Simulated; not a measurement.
# Zr2Pd2Se: from a guess to a relaxed structure

Where does this trial cell of Zr2Pd2Se go when cell and atoms are let free?

Method: DFT PBE, scalar-relativistic, plane waves, PAW.

## Step 1: The system as given

It takes space group P4/nmm (No. 129, tetragonal). Conventional cell: a = 4.285 Å, b = 4.285 Å, c = 9.700 Å, α = 90.00°, β = 90.00°, γ = 90.00°. Around Zr (site symmetry -4m2) lie 4 Pd at 2.45 Å and 4 Zr at 3.03 Å and 4 Se at 3.28 Å. Zr (site symmetry 4mm) is surrounded by 5 Pd at 2.45 to 2.47 Å and 5 Se at 3.25 to 3.56 Å. Around Pd (site symmetry -4m2) lie 4 Zr at 2.45 Å and 4 Pd at 3.03 Å and 4 Se at 3.19 Å. Pd (site symmetry 4mm) is surrounded by 5 Zr at 2.45 to 2.47 Å and 5 Se at 3.29 to 3.67 Å. Se (site symmetry 4mm) has 9 Pd at 3.19 to 3.67 Å and 9 Zr at 3.25 to 3.56 Å in its first shell of neighbours.

Structure file:

```
CELL_PARAMETERS angstrom
4.28498 0.00000 0.00000
0.00000 4.28498 0.00000
0.00000 0.00000 9.70007
ATOMIC_POSITIONS crystal
Zr 0.00000 0.00000 0.50000
Zr 0.50000 0.50000 0.50000
Zr 0.00000 0.50000 0.87733
Zr 0.50000 0.00000 0.12267
Pd 0.00000 0.00000 0.00000
Pd 0.50000 0.50000 0.00000
Pd 0.00000 0.50000 0.62241
Pd 0.50000 0.00000 0.37759
Se 0.00000 0.50000 0.24428
Se 0.50000 0.00000 0.75572
```

The cell is invented: species swapped into a database cell of BaSb2Pd2 (P4/nmm, No. 129), with Se on the Ba sites and Zr on the Sb sites. The dimensions are guesses.

## Step 2: A first look at the guess

The input, input.yaml:

```yaml
crystal:
  lattice:
    - [4.28497792, 0.0, 0.0]
    - [0.0, 4.28497792, 0.0]
    - [0.0, 0.0, 9.70006967]
  atoms:
    - { symbol: Zr, position: [0.0, 0.0, 0.5] }
    - { symbol: Zr, position: [0.5, 0.5, 0.5] }
    - { symbol: Zr, position: [0.0, 0.5, 0.87732792] }
    - { symbol: Zr, position: [0.5, 0.0, 0.12267208] }
    - { symbol: Pd, position: [0.0, 0.0, 0.0] }
    - { symbol: Pd, position: [0.5, 0.5, 0.0] }
    - { symbol: Pd, position: [0.0, 0.5, 0.62241143] }
    - { symbol: Pd, position: [0.5, 0.0, 0.37758857] }
    - { symbol: Se, position: [0.0, 0.5, 0.24427675] }
    - { symbol: Se, position: [0.5, 0.0, 0.75572325] }
basis:
  ecutwfc: 420
kpoints:
  mp_grid: { grid: [4, 4, 2] }
hamiltonian:
  xc: pbe
scf:
  occupations: { method: gaussian, width: 0.1 }
  lower_state_search: "off"
output:
  forces: true
  stress: true
  eigenvalues: true
```

On the command line:

```bash
$ dft run input.yaml --threads 1 --pin off --max-ram 2560MiB --backend cpu --events-out ev --progress --plain --runs-dir out
```

Output, shortened:

```text
[...]
SCF converged after 8 iterations
Free energy (F): -55562.575538 eV
[...]
E sigma→0 (E₀):  -55562.547671 eV
Entropy (-TS):   -0.055733 eV (-5.573 meV/atom)
Fermi energy:    17.517098 eV
[...]
--- Forces (eV/Å), atoms counted from 1 ---
  atom   1  Zr     0.00000000     0.00000000    -0.00000000
  atom   2  Zr     0.00000000     0.00000000     0.00000000
  atom   3  Zr     0.00000000     0.00000000    -2.78056232
  atom   4  Zr     0.00000000     0.00000000     2.78056232
  atom   5  Pd     0.00000000     0.00000000     0.00000000
  atom   6  Pd     0.00000000     0.00000000     0.00000000
  atom   7  Pd     0.00000000     0.00000000     2.20830419
  atom   8  Pd     0.00000000     0.00000000    -2.20830419
[...]
--- Stress (GPa, compression-positive) ---
       38.300707       0.000000       0.000000
        0.000000      38.300707       0.000000
        0.000000       0.000000      30.477558
  P = ⅓ Tr σ = 35.6930 GPa (356.930 kbar)
--- Band table (eV; the first three rows and the last of 12) ---
[...]
```

Run time: 24 s. Hardware: 1 thread of Intel Xeon at 2.50GHz (Skylake/Cascade Lake), shared host; peak memory 0.55 GiB.

The probe gives pressure 35.7 GPa, largest force 2.78 eV/Å, gap on this mesh none (metal). A guess like this is first relaxed loosely on the coarse mesh.

## Step 3: Spin check on a coarse mesh

input.yaml: that of step 2 with these lines changed.

```diff
@@ -10,6 +10,6 @@
     - { symbol: Zr, position: [0.5, 0.0, 0.12267208] }
-    - { symbol: Pd, position: [0.0, 0.0, 0.0] }
-    - { symbol: Pd, position: [0.5, 0.5, 0.0] }
-    - { symbol: Pd, position: [0.0, 0.5, 0.62241143] }
-    - { symbol: Pd, position: [0.5, 0.0, 0.37758857] }
+    - { symbol: Pd, position: [0.0, 0.0, 0.0], spin: 1.0 }
+    - { symbol: Pd, position: [0.5, 0.5, 0.0], spin: 1.0 }
+    - { symbol: Pd, position: [0.0, 0.5, 0.62241143], spin: 1.0 }
+    - { symbol: Pd, position: [0.5, 0.0, 0.37758857], spin: 1.0 }
     - { symbol: Se, position: [0.0, 0.5, 0.24427675] }
@@ -29 +29,4 @@
   eigenvalues: true
+  populations: true
+magnetization:
+  spin_polarized: true
```

On the command line:

```bash
$ dft run input.yaml --threads 1 --pin off --max-ram 2560MiB --backend cpu --events-out ev --progress --plain --runs-dir out
```

Output, shortened:

```text
[...]
SCF converged after 18 iterations
Magnetization: 0.0001 μB (76.0000 up, 76.0000 down)
Absolute magnetization: 0.0001 μB (∫|ρ↑−ρ↓|, with the PAW one-centre terms)
Spin contamination: 0.0000 ħ² per cell (⟨S²⟩ above its minimum at these occupations)
[...]
Free energy (F): -55562.575538 eV
[...]
E sigma→0 (E₀):  -55562.547672 eV
Entropy (-TS):   -0.055732 eV (-5.573 meV/atom)
Fermi energy:    17.517111 eV
[...]
--- Löwdin populations: 10 sites ---
  site symbol       q [e]    m [muB]
     0     Zr     12.2874     0.0000
     1     Zr     12.2874     0.0000
     2     Zr     12.3824     0.0000
     3     Zr     12.3824     0.0000
     4     Pd     17.0846     0.0000
     5     Pd     17.0846     0.0000
     6     Pd     17.0253     0.0000
     7     Pd     17.0253     0.0000
     8     Se     16.4625     0.0000
     9     Se     16.4625     0.0000
  spilling = 0.009972 (of n_electrons = 152.000000)
```

Wall time 1.8 min (1 thread of Intel Xeon at 2.50GHz (Skylake/Cascade Lake), shared host); peak memory 0.72 GiB.

Per atom:

```
atom  Löwdin electrons
 Zr1             12.29
 Zr2             12.29
 Zr3             12.38
 Zr4             12.38
 Pd5             17.08
 Pd6             17.08
 Pd7             17.03
 Pd8             17.03
 Se9             16.46
Se10             16.46
```

The Löwdin counts miss 1.52 of the 152 electrons, which the atomic orbitals do not span, so they are no charges.

The same cell is solved with trial moments on Pd. The largest site moment that stays is 0.00 μB and the cell's total 0.00 μB. The workflow keeps spin only above 0.25 μB on a site, so the next run goes without spin.

(Continued in part 2 of 4.)
